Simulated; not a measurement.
# H on a InAs(111) slab cut from the F-43m phase: a line through an energy map, part 2 of 3

How does the energy of H on a InAs(111) slab cut from the F-43m phase (4 atoms of substrate and one adsorbate in a 1 × 1 cell) vary with position of H5 along the second surface vector, from above In4, at position of H5 along the first surface vector, from above In4 = 0.000?

DFT PBE+D3(BJ), scalar-relativistic, plane waves, PAW. Earlier steps stand in the parts before.

**5. Point (0/9, 4/9) of the map's two axes**

The COD entry's cell or inner coordinates are ideal or old and differ from later refinements, so a difference from it is no clean test against experiment.

The input, input.yaml:

```yaml
crystal:
  lattice:
    - [4.3220706691, 0.0, 0.0]
    - [-2.1610353346, 3.7430229964, 0.0]
    - [0.0, 0.0, 21.7386927198]
  atoms:
    - { symbol: As, position: [0.0, 0.0, 0.1840037049] }
    - { symbol: In, position: [0.3333333333, 0.6666666667, 0.2245875152] }
    - { symbol: As, position: [0.3333333333, 0.6666666667, 0.3557112058] }
    - { symbol: In, position: [0.6666666667, 0.3333333333, 0.3881876812] }
    - { symbol: H, position: [0.6666666667, 0.7777777778, 0.5031899968] }
basis:
  ecutwfc: 420
kpoints:
  mp_grid: { grid: [6, 6, 1] }
hamiltonian:
  xc: pbe
  pseudopotentials: { kind: paw, paw: { folder: soft_1 } }
  dispersion: d3bj
scf:
  occupations: { method: gaussian, width: 0.1 }
output:
  forces: true
  eigenvalues: true
  write_density: true
  write_potential: true
  elf: true
  volumetric_format: npy
efield:
  axis: 3
  dipole_correction: true
  ramp_width: 0.04
```

Command:

```sh
> dft run input.yaml --threads 1 --pin off --max-ram 3072MiB --backend cpu --events-out ev --progress --plain --runs-dir out
```

What it wrote:

```text
Warning: RAYON_NUM_THREADS=1 ignored (pool sized by the plan → 1); use --threads N
Engine: dft, x86_64-unknown-linux-gnu
Pseudopotentials: kind: paw
Pseudopotential: As, paw, valence charge 15, recommended cutoff 420 eV (normal), <dir>
Pseudopotential: In, paw, valence charge 13, recommended cutoff 420 eV (normal), <dir>
Pseudopotential: H, paw, valence charge 1, recommended cutoff 420 eV (normal), <dir>
Functional definition: PBE
  parameter kappa = 0.804
  parameter beta = 0.06672455060314922
  exchange = pbe_x(kappa = kappa, mu = beta*pi^2/3)
  correlation = pbe_c(beta = beta)
Crystal: 5 atoms, lattice volume = 351.680 Å³
Basis set: ecut = 420 eV, 6871 PW (Γ), exchange–correlation on 60×60×300 points (8 copies of the dense FFT grid, shifted against one another)
Bands: 35, of which v1, the nominal top of the filled ones, is band 29 counted from 1 (28 counted from 0)
Symmetry: 1 space group operations
Space group: P1 (ITA 1), of the structure as read, at distance tolerance 7.1e-5 Å
k-points: 20 of 36 (time reversal used)
Non-local potential: As, projectors of the file, l = 0: 2, l = 1: 2, l = 2: 3, l = 3: 1
Non-local potential: In, projectors of the file, l = 0: 2, l = 1: 2, l = 2: 2, l = 3: 1
Non-local potential: H, projectors of the file, l = 0: 2, l = 1: 1
PAW form: soft (Blöchl's): semilocal exchange-correlation on the pseudo side does not see the compensation charge
PAW one-centre angular grid: As, 590 points (default); XC on 64 Gauss nodes
PAW one-centre angular grid: In, 590 points (default); XC on 64 Gauss nodes
PAW one-centre angular grid: H, 110 points (default); XC on 64 Gauss nodes
Initial wavefunctions: pseudopotential atomic-orbital guess
Functional: x = pbe(κ = 0.804, μ = 0.2195149727645171), c = pbe(β = 0.06672455060314922)
SCF iter   1: F=—  HF=-20922.692118 eV  |F-HF|=—  |Δ(HF+E_count)|=         —  Δρ=2.05e-2  dr2=3.35e0  ethr=3.10e-3  p=0.000 e·Å  D=1.88e-8 V/Å  ΔV_dip=-0.00 eV  dr2_dipole=2.04e-1  V_vac-E_F(+/−)=6.43/6.43 eV  ⟨swp⟩=7.2  Hψ=3286  notcnv=0
efield: sawtooth ramp at fractional position 0.8236 (placed from the atoms, in the widest stretch of the axis that holds none; the zero of the levels goes with the place), width 0.0400; the density the first Hamiltonian is built on has a dipole p = 0.000 e·Å; the dipole correction subtracts the counter field D = 1.88e-8 V/Å, which shifts the + side's vacuum level by -0.00 eV against the − side's; the planar-averaged density in the ramp window peaks in size at 1.0e-6 e/Å³
preconditioner: auto → LDOS  [metal: Δε(μ)=0.022 eV  Ē_g=12.642 eV  σ=0.100 eV  W_gap=0.13  n_scr=54 (ndim 8)  ℏωp=12.0 eV  f_vac=0.580  D(μ)=8.11/eV (n_scr^D=68)  β→1.0]
SCF iter   2: F=—  HF=-20922.114879 eV  |F-HF|=—  |Δ(HF+E_count)|=   5.77e-1  Δρ=1.38e-2  dr2=2.72e0  ethr=3.10e-3  p=-0.042 e·Å  D=-2.18e-2 V/Å  ΔV_dip=0.47 eV  dr2_dipole=1.00e0  V_vac-E_F(+/−)=6.45/5.98 eV  ⟨swp⟩=3.0  Hψ=1416  notcnv=0  defer=32
SCF iter   3: F=—  HF=-20922.032220 eV  |F-HF|=—  |Δ(HF+E_count)|=   8.27e-2  Δρ=7.01e-3  dr2=5.61e-1  ethr=3.10e-3  p=-0.050 e·Å  D=-2.58e-2 V/Å  ΔV_dip=0.56 eV  dr2_dipole=1.20e-1  V_vac-E_F(+/−)=6.50/5.94 eV  ⟨swp⟩=3.0  Hψ=1133  notcnv=0  defer=32
SCF iter   4: F=—  HF=-20922.030620 eV  |F-HF|=—  |Δ(HF+E_count)|=   1.60e-3  Δρ=6.16e-3  dr2=6.91e-1  ethr=9.85e-4  p=-0.075 e·Å  D=-3.85e-2 V/Å  ΔV_dip=0.84 eV  dr2_dipole=2.64e-1  V_vac-E_F(+/−)=6.44/5.60 eV  ⟨swp⟩=3.9  Hψ=1364  notcnv=0  defer=33
SCF iter   5: F=—  HF=-20922.000628 eV  |F-HF|=—  |Δ(HF+E_count)|=   3.00e-2  Δρ=2.42e-3  dr2=7.92e-2  ethr=9.85e-4  p=-0.086 e·Å  D=-4.44e-2 V/Å  ΔV_dip=0.96 eV  dr2_dipole=2.05e-2  V_vac-E_F(+/−)=6.42/5.45 eV  ⟨swp⟩=2.0  Hψ=819  notcnv=0  defer=35
SCF iter   6: F=—  HF=-20921.996334 eV  |F-HF|=—  |Δ(HF+E_count)|=   4.29e-3  Δρ=1.30e-3  dr2=2.58e-2  ethr=1.39e-4  p=-0.086 e·Å  D=-4.45e-2 V/Å  ΔV_dip=0.97 eV  dr2_dipole=5.81e-3  V_vac-E_F(+/−)=6.39/5.42 eV  ⟨swp⟩=1.0  Hψ=665  notcnv=0  defer=35
SCF iter   7: F=—  HF=-20921.995023 eV  |F-HF|=—  |Δ(HF+E_count)|=   1.31e-3  Δρ=3.89e-4  dr2=2.36e-3  ethr=4.53e-5  p=-0.084 e·Å  D=-4.34e-2 V/Å  ΔV_dip=0.94 eV  dr2_dipole=1.17e-5  V_vac-E_F(+/−)=6.38/5.44 eV  ⟨swp⟩=1.0  Hψ=665  notcnv=0  defer=35
SCF iter   8: F=—  HF=-20921.994899 eV  |F-HF|=—  |Δ(HF+E_count)|=   1.24e-4  Δρ=2.00e-4  dr2=7.52e-4  ethr=4.13e-6  p=-0.082 e·Å  D=-4.22e-2 V/Å  ΔV_dip=0.92 eV  dr2_dipole=2.39e-4  V_vac-E_F(+/−)=6.39/5.47 eV  ⟨swp⟩=2.6  Hψ=1086  notcnv=0  defer=35
SCF iter   9: F=—  HF=-20921.994873 eV  |F-HF|=—  |Δ(HF+E_count)|=   2.58e-5  Δρ=1.17e-4  dr2=3.45e-4  ethr=1.32e-6  p=-0.081 e·Å  D=-4.18e-2 V/Å  ΔV_dip=0.91 eV  dr2_dipole=1.02e-4  V_vac-E_F(+/−)=6.40/5.49 eV  ⟨swp⟩=1.8  Hψ=1002  notcnv=0  defer=35
SCF iter  10: F=—  HF=-20921.994851 eV  |F-HF|=—  |Δ(HF+E_count)|=   2.26e-5  Δρ=6.74e-5  dr2=1.20e-4  ethr=6.05e-7  p=-0.081 e·Å  D=-4.17e-2 V/Å  ΔV_dip=0.91 eV  dr2_dipole=3.53e-5  V_vac-E_F(+/−)=6.41/5.51 eV  ⟨swp⟩=1.1  Hψ=668  notcnv=0  defer=35
SCF iter  11: F=—  HF=-20921.994848 eV  |F-HF|=—  |Δ(HF+E_count)|=   3.03e-6  Δρ=3.43e-5  dr2=3.66e-5  ethr=2.10e-7  p=-0.081 e·Å  D=-4.19e-2 V/Å  ΔV_dip=0.91 eV  dr2_dipole=1.30e-5  V_vac-E_F(+/−)=6.42/5.51 eV  ⟨swp⟩=1.1  Hψ=668  notcnv=0  defer=35
SCF iter  12: F=—  HF=-20921.994887 eV  |F-HF|=—  |Δ(HF+E_count)|=   3.97e-5  Δρ=1.27e-5  dr2=4.14e-6  ethr=6.42e-8  p=-0.082 e·Å  D=-4.20e-2 V/Å  ΔV_dip=0.91 eV  dr2_dipole=1.47e-6  V_vac-E_F(+/−)=6.42/5.51 eV  ⟨swp⟩=1.0  Hψ=683  notcnv=0  defer=35
SCF iter  13: F=—  HF=-20921.994887 eV  |F-HF|=—  |Δ(HF+E_count)|=   1.13e-7  Δρ=5.31e-6  dr2=1.91e-7  ethr=7.26e-9  p=-0.082 e·Å  D=-4.21e-2 V/Å  ΔV_dip=0.92 eV  dr2_dipole=2.38e-8  V_vac-E_F(+/−)=6.42/5.51 eV  ⟨swp⟩=1.9  Hψ=715  notcnv=0  defer=35
SCF iter  14: F=-20921.994887 eV  HF=-20921.994887 eV  |F-HF|=1.84e-8  |Δ(HF+E_count)|=   1.03e-7  Δρ=3.46e-6  dr2=8.43e-8  ethr=1.75e-10  p=-0.082 e·Å  D=-4.21e-2 V/Å  ΔV_dip=0.91 eV  dr2_dipole=1.02e-9  V_vac-E_F(+/−)=6.42/5.51 eV  ⟨swp⟩=17.9  Hψ=5345  notcnv=0
SCF 1 converged in 14 iterations: F = -20921.994887 eV  dr2 = 8.43e-8
WARN: The output density's exchange-correlation potential varies sharply where the density is thin. Do not read a vacuum level from v_tot or v_xc, or from such a field of the output density. On a cell that repeats whose density bears no net charge and no dipole along the vacuum's axis use v_es (v_loc + v_h of the components); under efield.dipole_correction with no amplitude use v_es + v_field, which holds any external_charges[].barrier, or the levels of the report's work_function block, which leave it out; under a non-zero efield.amplitude the vacuum is tilted and has no level; on a cell that repeats and bears such a dipole with no correction it is tilted too, and efield.dipole_correction with no amplitude gives each side of its ramp a level where efield: is served; in a cell that repeats whose density bears a net charge (total_charge, or a fill off its count) it is curved and has none; of a slab under crystal.periodic whose density bears no net charge use v_es, which has a level on each side, short of where the two are joined; of another it falls or rises all the way out and has none; of a slab beside external_charges read slab_vacuum_level instead, which it has where they leave it neutral. The grid or the basis barely resolves most such structure, and the values can differ between equally converged runs; as a rule a tighter scf.convergence.dr2_threshold does not remove it. Where the density itself ripples (under the LDA too) a higher basis.ecutwfc lessens it. The files hold the spikes' plane waves up to the density's cutoff. Files: v_tot_of_output_density and the like, and their columns of v_z.tsv (output.write_potential); v_xc_of_output_density and the like, and their columns of v_comp_z.tsv (output.write_potential_components). Measured: with its Gaussian average of σ = 0.25 Å subtracted twice, the exchange-correlation potential is over 0.1 eV at 344 of the grid points where the equally averaged density (valence and model cores) is under 1e-3 e/Å³, and 0.451 eV at the most among them, at an averaged density of 9.4e-4 e/Å³. The input density's (outcome.potential() and, of a run that writes arrays, v_tot and v_xc) is over 0.1 eV, so measured, at 482 points of its own thin density, 0.451 eV at the most. See output.write_potential in the manual, Limitations
SCF converged after 14 iterations
Free energy (F): -20921.994887 eV
Harris-Foulkes:  -20921.994887 eV  (|F-HF|=1.84e-8)
Internal energy: -20921.953395 eV  (E = F + TS)
E sigma→0 (E₀):  -20921.974141 eV
Entropy (-TS):   -0.041493 eV (-8.299 meV/atom)
Fermi energy:    -1.629148 eV
Dipole field:    D = -0.042106 V/Å  (p = -0.081834 e·Å, saw-weighted, corrected)
Work function:   Φ+ = 6.4208 eV   Φ− = 5.5055 eV
Levels:          The Fermi level and band energies are counted from a zero that moves with the ramp; work functions are not
--- Per-component energies (eV) ---
  E_band       = -1148.353736
  E_kinetic    = 638.517408
  E_local      = -37791.342476  (includes V_loc(G=0)·N_el)
  E_nonlocal   = -132.183880
  E_hartree    = 18624.696630
  E_xc         = -431.080517
  E_vxc        = -331.544071  (∫ρ·V_xc dr)
  E_paw        = -12445.277151  (= ΣΔE_a)
  E_vpaw       = -778.450973  (= ΣTr[D̂ρ^β])
  E_aug_tail   = -0.000406  (compensation charges beyond the density's cutoff)
  E_efield     = 0.001723  (sawtooth field / dipole correction)
  E_vefield    = -2.760901  (∫n·V_field dr)
  E_ewald      = 10615.604678
  E_disp       = -0.889404  (pairwise vdW)
  E_smearing   = -0.041493  (= −TS)
  E_closure    = -0.000000  (closes the sum)
  Σ components = -20921.994887   (vs F -20921.994887, Δ=0.00e0)
--- Forces (eV/Å), atoms counted from 1 ---
  atom   1  As    -0.00679253    -0.02555499     0.15024500
  atom   2  In    -0.01730077     0.01100696     0.08912397
  atom   3  As    -0.08010043     0.00448261    -0.38933165
  atom   4  In    -0.03354631     0.23812977     0.88159494
  atom   5  H      0.13772880    -0.22806150    -0.73165377
  max |Σ_I F_I| component: 2.15e-5 eV/Å
--- Band table (eV; the first three rows and the last of 20) ---
  k-point 0: bands = ["-37.0134", "-37.0112", "-37.0040", "-37.0016", "-36.9992", "-36.1487", "-36.1468", "-36.1355", "-36.1331", "-36.1314", "-16.4157", "-16.3487", "-16.3360", "-16.2580", "-16.2466", "-15.5854", "-15.5103", "-15.5076", "-15.4274", "-15.4246", "-13.0623", "-11.9153", "-5.7920", "-3.5971", "-2.5577", "-2.5516", "-1.7907", "-1.4575", "-1.4559", "-1.1895", "-0.3630", "2.0318", "2.5934", "2.6057", "3.3497"]
  k-point 1: bands = ["-37.0134", "-37.0112", "-37.0040", "-37.0016", "-36.9992", "-36.1486", "-36.1468", "-36.1356", "-36.1331", "-36.1314", "-16.4263", "-16.3405", "-16.3343", "-16.2600", "-16.2429", "-15.5871", "-15.5165", "-15.5023", "-15.4306", "-15.4202", "-12.8503", "-11.7133", "-5.8319", "-4.5795", "-3.4259", "-2.9338", "-2.5018", "-1.8111", "-1.5875", "-0.1554", "0.7970", "1.5708", "2.6787", "2.9968", "3.3022"]
  k-point 2: bands = ["-37.0133", "-37.0113", "-37.0039", "-37.0016", "-36.9992", "-36.1485", "-36.1467", "-36.1356", "-36.1330", "-36.1313", "-16.4563", "-16.3275", "-16.3239", "-16.2631", "-16.2301", "-15.6069", "-15.5156", "-15.4925", "-15.4365", "-15.4069", "-12.3272", "-11.2257", "-6.7280", "-5.9417", "-3.9638", "-3.5219", "-2.3913", "-2.3479", "-1.5678", "-0.3206", "0.5730", "1.2977", "2.3492", "4.0689", "4.2383"]
  k-point 19: bands = ["-37.0134", "-37.0111", "-37.0041", "-37.0015", "-36.9991", "-36.1488", "-36.1464", "-36.1355", "-36.1330", "-36.1314", "-16.4827", "-16.3166", "-16.3089", "-16.2594", "-16.2302", "-15.6233", "-15.5101", "-15.4883", "-15.4370", "-15.4001", "-11.9815", "-10.9182", "-7.4139", "-6.6071", "-3.7769", "-3.6860", "-2.6044", "-2.2849", "-1.7449", "-0.5340", "0.4335", "1.0396", "1.9170", "4.3610", "4.5210"]
```

It took 22 s on 1 thread of Intel Xeon Platinum 8375C at 2.90GHz (Ice Lake), shared host; peak memory 0.62 GiB.

This gives work function 6.42 eV (top face), 5.51 eV (bottom face); dipole along +c -0.082 e·Å per cell.

Plane-averaged electrostatic potential energy of an electron across the slab, counted from the Fermi level:

(z (Å), V (eV)): (0.00, 5.51), (0.29, 5.50), (0.58, 5.50), (1.16, 5.49), (1.45, 5.48), (1.74, 5.44), (2.03, 5.36), (2.32, 5.19), (2.61, 4.80), (3.19, 1.91), (3.48, 0.05), (3.77, -0.58), (4.06, -2.35), (4.35, -5.72), (4.93, -6.02), (5.22, -4.00), (5.51, -1.45), (5.80, 1.41), (6.09, 2.91), (6.38, 3.22), (6.96, 0.33), (7.25, -1.57), (7.54, -2.78), (7.83, -5.32), (8.12, -8.03), (8.70, -6.04), (8.99, -3.06), (9.28, 0.28), (9.57, 2.72), (9.85, 3.99), (10.43, 4.96), (10.72, 4.46), (11.01, 4.32), (11.30, 5.31), (11.59, 5.93), (11.88, 6.20), (12.46, 6.38), (12.75, 6.40), (13.04, 6.41), (13.33, 6.42), (13.62, 6.42), (14.20, 6.42), (14.49, 6.42), (14.78, 6.42), (15.07, 6.42), (15.36, 6.42), (15.65, 6.42), (16.23, 6.42), (16.52, 6.42), (16.81, 6.42)

Density in a lattice plane of the grid's cell (edges 4.32 and 21.74 Å, at 0.667 of the third edge), which holds In and As.

Values in e/Å³, 12 rows by 6 columns:
```
0.00 0.00 0.00 0.00 0.00 0.00
0.00 0.00 0.00 0.00 0.00 0.00
0.00 0.00 0.00 0.00 0.00 0.00
0.00 0.00 0.00 0.00 0.00 0.00
0.00 0.00 0.00 0.00 0.00 0.00
0.01 0.00 0.03 0.19 0.36 0.06
0.09 0.12 0.16 0.12 0.10 0.11
0.12 0.65 6.65 0.63 0.13 0.06
0.10 0.79 4.09 0.73 0.10 0.06
0.13 0.12 0.17 0.12 0.13 0.17
0.00 0.00 0.00 0.00 0.00 0.00
0.00 0.00 0.00 0.00 0.00 0.00
```
Columns run along the first of these edges and rows up along the second, over one cell in 6 and 12 even steps from the bottom left corner. Atoms in the plane (fractional): In at (0.33, 0.22), As at (0.33, 0.36).

ELF in the same plane.

Ten even steps from ' ' (0.00) to '@' (1.00):
```
            
            
            
            
            
            
            
      %%@@--
    ##@@@@@@
..  ##@@@@@@
..    ::--::
--**++**--::
++++  **++..
..++**++..  
::::..::::::
++::  ::==++
==......==++
..      ..::
            
            
```
Columns run along the first of these edges and rows up along the second, over one cell in 6 and 20 even steps from the bottom left corner. Atoms in the plane (fractional): In at (0.33, 0.22), As at (0.33, 0.36).

Both are smooth fields of the valence electrons: close to the nuclei they are not physical.

Maxima of ELF outside the ion cores: 1.00 beside H, off the lines to its neighbours, 1.0 Å from H; 1.00 at H; 0.84 beside As, off the lines to its neighbours, 1.4 Å from As.

[end of part 2 of 3]
